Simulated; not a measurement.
# LuBr3: a trial structure relaxed, part 2 of 2

The task: take a trial cell of LuBr3 to zero force and stress.

DFT PBE, scalar-relativistic, plane waves, PAW.

## (4) Relaxation on the finer mesh

The end of the coarse run is made exact in the group found at a tolerance of 0.06 Å and reduced to its primitive cell.

Input file input.yaml:

```yaml
crystal:
  lattice:
    - [0.0, 3.6676454733, 3.6676454733]
    - [3.6676454733, 0.0, 3.6676454733]
    - [3.6676454733, 3.6676454733, 0.0]
  atoms:
    - { symbol: Lu, position: [0.0, 0.0, 0.0] }
    - { symbol: Br, position: [0.25, 0.25, 0.25] }
    - { symbol: Br, position: [0.75, 0.75, 0.75] }
    - { symbol: Br, position: [0.5, 0.5, 0.5] }
basis:
  ecutwfc: 420
kpoints:
  mp_grid: { grid: [6, 6, 6] }
hamiltonian:
  xc: pbe
scf:
  occupations: { method: gaussian, width: 0.02 }
output:
  forces: true
  stress: true
  eigenvalues: true
relax:
  adjacent_minimum: "off"
  f_tol: 0.01
  max_steps: 80
  cell: { stress_tol: 0.05 }
```

Command:

```
$ dft run input.yaml --threads 1 --pin off --max-ram 2048MiB --backend cpu --events-out ev --progress --plain --runs-dir out
```

The log of the run:

```text
Warning: RAYON_NUM_THREADS=1 ignored (pool sized by the plan → 1); use --threads N
Engine: dft, x86_64-unknown-linux-gnu
Pseudopotentials: kind: paw
Pseudopotential: Lu, paw, valence charge 25, recommended cutoff 420 eV (normal), Lu.paw
Pseudopotential: Br, paw, valence charge 7, recommended cutoff 420 eV (normal), Br.paw
Functional definition: PBE
  parameter kappa = 0.804
  parameter beta = 0.06672455060314922
  exchange = pbe_x(kappa = kappa, mu = beta*pi^2/3)
  correlation = pbe_c(beta = beta)
Crystal: 4 atoms, lattice volume = 98.672 Å³
Basis set: ecut = 420 eV, 1917 PW (Γ), exchange–correlation on 72×72×72 points (8 copies of the dense FFT grid, shifted against one another)
Bands: 28, of which v1, the nominal top of the filled ones, is band 23 counted from 1 (22 counted from 0)
Symmetry: 48 space group operations
Space group: Fm-3m (ITA 225), of the structure as read, at distance tolerance 4.6e-5 Å
k-points: 16 of 216
Non-local potential: Lu, projectors of the file, l = 0: 3, l = 1: 2, l = 2: 2, l = 3: 3
Non-local potential: Br, projectors of the file, l = 0: 2, l = 1: 2, l = 2: 2
PAW form: soft (Blöchl's): semilocal exchange-correlation on the pseudo side does not see the compensation charge
PAW one-centre angular grid: Lu, 590 points (default); XC on 64 Gauss nodes
PAW one-centre angular grid: Br, 110 points (default); XC on 64 Gauss nodes
Initial density: superposition of atomic densities (neutral atoms: chi_scale 0, normalization atom), corrected by the library's trained network
Initial wavefunctions: pseudopotential atomic-orbital guess
Functional: x = pbe(κ = 0.804, μ = 0.2195149727645171), c = pbe(β = 0.06672455060314922)
SCF iter   1: F=—  HF=-23086.195277 eV  |F-HF|=—  |Δ(HF+E_count)|=         —  Δρ=2.86e-3  dr2=1.91e-2  ethr=1.77e-3  ⟨swp⟩=7.0  Hψ=2200  notcnv=0
preconditioner: auto → none  [insulator: Δε(μ)=1.684 eV  Ē_g=8.953 eV  σ=0.020 eV  W_gap=1.00  n_scr=14 (ndim 8)  ℏωp=23.0 eV  f_vac=0.000  D(μ)=0.00/eV (n_scr^D=0)  ε∞_Penn≈7.6]
SCF iter   2: F=—  HF=-23086.189689 eV  |F-HF|=—  |Δ(HF+E_count)|=   5.59e-3  Δρ=1.07e-3  dr2=1.57e-3  ethr=4.15e-5  ⟨swp⟩=3.1  Hψ=1052  notcnv=0  defer=16
SCF iter   3: F=—  HF=-23086.189047 eV  |F-HF|=—  |Δ(HF+E_count)|=   6.42e-4  Δρ=7.74e-4  dr2=5.66e-4  ethr=3.42e-6  ⟨swp⟩=2.9  Hψ=952  notcnv=0  defer=16
SCF iter   4: F=—  HF=-23086.188840 eV  |F-HF|=—  |Δ(HF+E_count)|=   2.07e-4  Δρ=2.65e-4  dr2=4.42e-5  ethr=1.23e-6  ⟨swp⟩=2.1  Hψ=810  notcnv=0  defer=16
SCF iter   5: F=—  HF=-23086.188880 eV  |F-HF|=—  |Δ(HF+E_count)|=   3.99e-5  Δρ=7.47e-5  dr2=2.86e-6  ethr=9.60e-8  ⟨swp⟩=2.1  Hψ=778  notcnv=0  defer=16
SCF iter   6: F=-23086.188885 eV  HF=-23086.188885 eV  |F-HF|=3.10e-9  |Δ(HF+E_count)|=   4.58e-6  Δρ=1.02e-5  dr2=6.90e-8  ethr=2.17e-10  ⟨swp⟩=10.8  Hψ=3462  notcnv=0
SCF 1 converged in 6 iterations: F = -23086.188885 eV  dr2 = 6.90e-8
relax step   1: F+E_penalty+E_count = -23086.18888484 eV  Δ(F+E_penalty+E_count) = +0.000e0 eV  max|allowed force component| = 3.007e-17 eV/Å  Δτ_max = 0.0000 Å  P = -0.167 GPa  Ω = 98.672 Å³  (6 SCF iters, dr2 threshold 1.00e-7 eV, accepted)
Crystal: 4 atoms, lattice volume = 98.269 Å³
Initial density: handed on by an earlier stage of this run
Initial wavefunctions: those handed on with the density
iter 1 solved again at ethr=8.91e-7 eV; its pass at ethr=3.10e-3 eV (dr2=4.10e-4 eV) is discarded
SCF iter   1: F=—  HF=-23086.189222 eV  |F-HF|=—  |Δ(HF+E_count)|=         —  Δρ=3.51e-4  dr2=3.91e-4  ethr=8.91e-7  ⟨swp⟩=2.2  Hψ=2458  notcnv=0
preconditioner: auto → none  [insulator: Δε(μ)=1.775 eV  Ē_g=8.976 eV  σ=0.020 eV  W_gap=1.00  n_scr=14 (ndim 8)  ℏωp=23.1 eV  f_vac=0.000  D(μ)=0.00/eV (n_scr^D=0)  ε∞_Penn≈7.6]
SCF iter   2: F=—  HF=-23086.189113 eV  |F-HF|=—  |Δ(HF+E_count)|=   1.09e-4  Δρ=1.25e-4  dr2=2.77e-5  ethr=8.50e-7  ⟨swp⟩=2.8  Hψ=776  notcnv=0
SCF iter   3: F=—  HF=-23086.189104 eV  |F-HF|=—  |Δ(HF+E_count)|=   9.83e-6  Δρ=4.48e-5  dr2=2.66e-6  ethr=6.02e-8  ⟨swp⟩=2.1  Hψ=823  notcnv=0
SCF iter   4: F=—  HF=-23086.189100 eV  |F-HF|=—  |Δ(HF+E_count)|=   3.46e-6  Δρ=2.84e-5  dr2=4.21e-7  ethr=5.78e-9  ⟨swp⟩=3.0  Hψ=882  notcnv=0
iter 5 did not close the SCF: its close was put off for the readings that it lacked (scf_convergence_deferred on its scf_iter line)
SCF iter   5: F=-23086.189100 eV  HF=-23086.189100 eV  |F-HF|=1.55e-9  |Δ(HF+E_count)|=   2.24e-7  Δρ=3.70e-6  dr2=9.81e-9  ethr=9.14e-10  ⟨swp⟩=2.1  Hψ=807  notcnv=0
SCF iter   6: F=-23086.189100 eV  HF=-23086.189100 eV  |F-HF|=1.35e-10  |Δ(HF+E_count)|=   1.05e-8  Δρ=5.60e-7  dr2=3.18e-10  ethr=2.13e-11  ⟨swp⟩=5.1  Hψ=2433  notcnv=0
SCF 2 converged in 6 iterations: F = -23086.189100 eV  dr2 = 3.18e-10
relax step   2: F+E_penalty+E_count = -23086.18910039 eV  Δ(F+E_penalty+E_count) = -2.155e-4 eV  max|allowed force component| = 1.943e-16 eV/Å  Δτ_max = 0.0000 Å  P = +0.051 GPa  Ω = 98.269 Å³  energy of the carried Pulay correction = +6.830e-5 eV  (6 SCF iters, dr2 threshold 6.94e-8 eV, accepted)
Crystal: 4 atoms, lattice volume = 98.362 Å³
iter 1 solved again at ethr=4.85e-8 eV; its pass at ethr=3.10e-3 eV (dr2=2.23e-5 eV) is discarded
SCF iter   1: F=—  HF=-23086.189103 eV  |F-HF|=—  |Δ(HF+E_count)|=         —  Δρ=8.21e-5  dr2=2.14e-5  ethr=4.85e-8  ⟨swp⟩=2.2  Hψ=2454  notcnv=0
preconditioner: auto → none  [insulator: Δε(μ)=1.795 eV  Ē_g=8.976 eV  σ=0.020 eV  W_gap=1.00  n_scr=14 (ndim 8)  ℏωp=23.1 eV  f_vac=0.000  D(μ)=0.00/eV (n_scr^D=0)  ε∞_Penn≈7.6]
SCF iter   2: F=—  HF=-23086.189096 eV  |F-HF|=—  |Δ(HF+E_count)|=   7.58e-6  Δρ=2.92e-5  dr2=1.51e-6  ethr=4.65e-8  ⟨swp⟩=2.9  Hψ=790  notcnv=0
SCF iter   3: F=—  HF=-23086.189099 eV  |F-HF|=—  |Δ(HF+E_count)|=   3.69e-6  Δρ=1.10e-5  dr2=1.59e-7  ethr=3.28e-9  ⟨swp⟩=2.2  Hψ=838  notcnv=0
SCF iter   4: F=—  HF=-23086.189099 eV  |F-HF|=—  |Δ(HF+E_count)|=   2.07e-7  Δρ=6.43e-6  dr2=2.19e-8  ethr=3.45e-10  ⟨swp⟩=3.0  Hψ=903  notcnv=0
iter 5 did not close the SCF: its close was put off for the readings that it lacked (scf_convergence_deferred on its scf_iter line)
SCF iter   5: F=-23086.189099 eV  HF=-23086.189099 eV  |F-HF|=1.82e-10  |Δ(HF+E_count)|=   1.10e-8  Δρ=8.74e-7  dr2=5.12e-10  ethr=4.76e-11  ⟨swp⟩=2.0  Hψ=788  notcnv=0
SCF iter   6: F=-23086.189099 eV  HF=-23086.189099 eV  |F-HF|=3.64e-12  |Δ(HF+E_count)|=  5.38e-10  Δρ=1.24e-7  dr2=1.87e-11  ethr=1.11e-12  ⟨swp⟩=3.1  Hψ=2063  notcnv=0
SCF 3 converged in 6 iterations: F = -23086.189099 eV  dr2 = 1.87e-11
relax step   3: F+E_penalty+E_count = -23086.18909915 eV  Δ(F+E_penalty+E_count) = +1.235e-6 eV  max|allowed force component| = 2.267e-16 eV/Å  Δτ_max = 0.0000 Å  P = -0.000 GPa  Ω = 98.362 Å³  energy of the carried Pulay correction = +5.242e-5 eV  (6 SCF iters, dr2 threshold 6.40e-9 eV, accepted)
Initial wavefunctions: pseudopotential atomic-orbital guess (no wavefunctions were taken with the density)
iter 1 solved again at ethr=2.71e-8 eV; its pass at ethr=3.10e-3 eV (dr2=1.25e-5 eV) is discarded
SCF iter   1: F=—  HF=-23086.189055 eV  |F-HF|=—  |Δ(HF+E_count)|=         —  Δρ=2.42e-6  dr2=8.87e-10  ethr=2.71e-8  ⟨swp⟩=6.6  Hψ=4395  notcnv=0
eigensolver tolerance schedule: the retry pair's looser diagonalisation over-reported the residual by 14040.29 of it (diagonalisation noise at 0.14 of the residual, at the tolerance the schedule requests for it); recorded, not acted on — ethr = c·dr2/N_el stays at c = 1.0e-1
preconditioner: auto → none  [insulator: Δε(μ)=1.792 eV  Ē_g=8.975 eV  σ=0.020 eV  W_gap=1.00  n_scr=14 (ndim 8)  ℏωp=23.1 eV  f_vac=0.000  D(μ)=0.00/eV (n_scr^D=0)  ε∞_Penn≈7.6]
SCF iter   2: F=—  HF=-23086.189057 eV  |F-HF|=—  |Δ(HF+E_count)|=   1.99e-6  Δρ=1.66e-6  dr2=9.94e-10  ethr=1.93e-12  ⟨swp⟩=4.8  Hψ=1693  notcnv=0
SCF iter   3: F=—  HF=-23086.189057 eV  |F-HF|=—  |Δ(HF+E_count)|=  9.82e-11  Δρ=9.67e-7  dr2=1.44e-10  ethr=1.93e-12  ⟨swp⟩=2.3  Hψ=798  notcnv=0
iter 4 did not close the SCF: its close was put off for the readings that it lacked (scf_convergence_deferred on its scf_iter line)
SCF iter   4: F=-23086.189057 eV  HF=-23086.189057 eV  |F-HF|=1.46e-11  |Δ(HF+E_count)|=  2.87e-10  Δρ=1.51e-7  dr2=2.16e-11  ethr=1.00e-12  ⟨swp⟩=2.4  Hψ=774  notcnv=0
iter 5 did not close the SCF: its close was put off for the readings that it lacked (scf_convergence_deferred on its scf_iter line)
SCF iter   5: F=-23086.189057 eV  HF=-23086.189057 eV  |F-HF|=1.46e-11  |Δ(HF+E_count)|=  7.28e-12  Δρ=8.18e-8  dr2=8.70e-12  ethr=1.00e-12  ⟨swp⟩=1.0  Hψ=448  notcnv=0
iter 6 did not close the SCF: its close was put off for the readings that it lacked (scf_convergence_deferred on its scf_iter line)
SCF iter   6: F=-23086.189057 eV  HF=-23086.189057 eV  |F-HF|=3.64e-12  |Δ(HF+E_count)|=  3.64e-12  Δρ=2.65e-8  dr2=3.29e-13  ethr=1.00e-12  ⟨swp⟩=1.1  Hψ=449  notcnv=0
iter 7 did not close the SCF: its close was put off for the readings that it lacked (scf_convergence_deferred on its scf_iter line)
SCF iter   7: F=-23086.189057 eV  HF=-23086.189057 eV  |F-HF|=0.00e0  |Δ(HF+E_count)|=  3.64e-12  Δρ=1.53e-8  dr2=2.21e-13  ethr=1.00e-12  ⟨swp⟩=1.1  Hψ=449  notcnv=0
SCF iter   8: F=-23086.189057 eV  HF=-23086.189057 eV  |F-HF|=1.46e-11  |Δ(HF+E_count)|=    0.00e0  Δρ=5.97e-9  dr2=3.55e-14  ethr=1.00e-12  ⟨swp⟩=4.2  Hψ=1854  notcnv=0
SCF 4 converged in 8 iterations: F = -23086.189057 eV  dr2 = 3.55e-14
relax step   4: F+E_penalty+E_count = -23086.18905686 eV  Δ(F+E_penalty+E_count) = +4.229e-5 eV  max|allowed force component| = 2.220e-16 eV/Å  Δτ_max = 0.0000 Å  P = -0.000 GPa  Ω = 98.362 Å³  stress off target by 3.87e-4 GPa  SCF on the basis re-selected at this cell (its energy is not comparable with the rows above)  (8 SCF iters)
basis re-selected at this cell: Δ(F+E_penalty+E_count) = +4.229e-5 eV, ΔP = -0.000 GPa vs the last step (what re-selecting the basis moved, of the pressure what is left beyond the Pulay correction that the steps carried, after the strain that the cell walked since its last selection, with what the two solves' SCF thresholds leave and, on support functions, any second-order correction that the steps lacked; it is no measure of the basis error at this ecutwfc). This SCF's stress stands 3.87e-4 GPa from its target on what of the cell is left free (relax.cell.stress_tol is 5.00e-2 GPa) and its largest allowed force component is 2.22e-16 eV/Å (relax.f_tol is 1.00e-2 eV/Å): within both
SCF converged after 8 iterations
Free energy (F): -23086.189057 eV
Harris-Foulkes:  -23086.189057 eV  (|F-HF|=1.46e-11)
Internal energy: -23086.189057 eV  (E = F + TS)
E sigma→0 (E₀):  -23086.189057 eV
Fermi energy:    9.340399 eV
--- Per-component energies (eV) ---
  E_band       = -111.332064
  E_kinetic    = 812.455781
  E_local      = -8333.613105  (includes V_loc(G=0)·N_el)
  E_nonlocal   = 787.659486
  E_hartree    = 3433.302623
  E_xc         = -1010.146268
  E_vxc        = -567.245479  (∫ρ·V_xc dr)
  E_paw        = -14112.375376  (= ΣΔE_a)
  E_vpaw       = 322.805967  (= ΣTr[D̂ρ^β])
  E_aug_tail   = 0.000028  (compensation charges beyond the density's cutoff)
  E_ewald      = -4663.472225
  E_smearing   = -0.000000  (= −TS)
  E_closure    = 0.000000  (closes the sum)
  Σ components = -23086.189057   (vs F -23086.189057, Δ=0.00e0)
--- Forces (eV/Å), atoms counted from 1 ---
  atom   1  Lu    -0.00000000     0.00000000     0.00000000
  atom   2  Br    -0.00000000    -0.00000000    -0.00000000
  atom   3  Br     0.00000000     0.00000000     0.00000000
  atom   4  Br     0.00000000     0.00000000     0.00000000
  max |Σ_I F_I| component: 3.70e-17 eV/Å
--- Stress (GPa, compression-positive) ---
       -0.000387       0.000000       0.000000
        0.000000      -0.000387       0.000000
        0.000000       0.000000      -0.000387
  P = ⅓ Tr σ = -0.0004 GPa (-0.004 kbar)
--- Band table (eV; the first three rows and the last of 16) ---
  k-point 0: bands = ["-48.9932", "-19.5458", "-19.5458", "-19.5458", "-7.1494", "-5.7762", "-4.4202", "2.3253", "2.3253", "2.3253", "2.3440", "2.3440", "2.3440", "2.3562", "4.4063", "4.4063", "4.4063", "5.4804", "5.4804", "5.4804", "7.5463", "7.5463", "7.5463", "10.2363", "10.2363", "10.2368", "13.0115", "13.0115"]
  k-point 1: bands = ["-48.9932", "-19.5475", "-19.5460", "-19.5460", "-7.0328", "-5.8405", "-4.5220", "2.3270", "2.3270", "2.3302", "2.3423", "2.3423", "2.3440", "2.3491", "4.2578", "4.3704", "4.3704", "5.4453", "5.4453", "5.9220", "7.0748", "7.5654", "7.5654", "10.6348", "10.6348", "11.1318", "12.7560", "12.9043"]
  k-point 2: bands = ["-48.9932", "-19.5509", "-19.5464", "-19.5464", "-6.7265", "-6.0227", "-4.7424", "2.3299", "2.3299", "2.3352", "2.3402", "2.3402", "2.3409", "2.3441", "4.1706", "4.2772", "4.2772", "5.4181", "5.4181", "5.6767", "7.6354", "7.6354", "7.8949", "11.4525", "11.4525", "11.7028", "12.0872", "12.7236"]
  k-point 15: bands = ["-48.9931", "-19.5516", "-19.5490", "-19.5478", "-6.2727", "-6.1440", "-5.1733", "2.3277", "2.3332", "2.3346", "2.3349", "2.3375", "2.3384", "2.3397", "3.0916", "4.0501", "4.6087", "5.1977", "6.4536", "6.9140", "7.5746", "7.8883", "8.1771", "10.8724", "11.3538", "11.5129", "11.9078", "12.0249"]
--- Relaxed structure (3 steps of the walk, 3 accepted, 1 SCFs on fresh bases) ---
  F+E_penalty+E_count = -23086.18905686 eV   max|allowed force component| = 2.220e-16 eV/Å   (the final SCF, on the basis selected at the relaxed cell)
  cell:  # Å, volume = 98.3623 Å³
    - [3.089069294942952e-34, 3.6638095073308627, 3.6638095073308627]
    - [3.6638095073308627, 1.2818045270252969e-34, 3.6638095073308627]
    - [3.6638095073308627, 3.6638095073308627, 1.711726542300862e-34]
  atoms:
    - { symbol: Lu, position: [-1.3332958528897398e-35, 1.8392645355248206e-35, 1.907638681826858e-35] }
    - { symbol: Br, position: [0.24999999999999997, 0.24999999999999997, 0.24999999999999997] }
    - { symbol: Br, position: [0.75, 0.75, 0.75] }
    - { symbol: Br, position: [0.49999999999999994, 0.49999999999999994, 0.49999999999999994] }
```

Wall time 6.2 s (1 thread of Intel Xeon 6975P-C (Granite Rapids), shared host); peak memory 0.41 GiB.

Step by step:

```csv
step,E - E(step 1) (eV/cell),largest force component (eV/Å),pressure (GPa),volume (Å³)
1,0.0000,0.0000,-0.17,98.67
2,-0.0002,0.0000,0.05,98.27
3,-0.0002,0.0000,0.00,98.36
4,-0.0002,0.0000,0.00,98.36
```

Step 1 is the start. Step 4 repeats the geometry before it on a plane-wave basis chosen anew for that cell, so its energy need not be comparable with the rows above.

Lengths and angles in the start's conventional setting:

|  | before | after | change |
| --- | --- | --- | --- |
| a (Å) | 7.335 | 7.328 | -0.1 % |
| b (Å) | 7.335 | 7.328 | -0.1 % |
| c (Å) | 7.335 | 7.328 | -0.1 % |
| volume (Å³/atom) | 24.67 | 24.59 | -0.3 % |
| shortest distance (Å) | 3.176 | 3.173 | -0.1 % |
| space group (0.01 Å) | Fm-3m | Fm-3m | same |

Forces and stress were held to the start's 48 operations: a distortion of lower symmetry was not tested.

## (5) Outcome

What follows sums up all 2 parts. Changes of volume or cell count from the first structure of part 1.

| quantity | value |
| --- | --- |
| symmetry at the end (tolerance 0.02 Å) | space group Fm-3m (No. 225) |
| conventional cell | a = 7.328 Å, b = 7.328 Å, c = 7.328 Å, α = 90.00°, β = 90.00°, γ = 90.00° |
| volume | 24.59 Å³/atom |
| energy over the elements | -1.05 eV/atom |
| gap on the mesh | 1.79 eV |

In words: The space group Fm-3m (No. 225) is kept, and the volume per atom shrinks by 18.9 % from the first guess. A negative formation energy is needed for stability but isn't enough; other structures and compounds were not set against it here. No finished test with a distortion of lower symmetry is shown, so the end may be a saddle point. These runs have no spin-orbit coupling; with Lu it would split and shift bands.
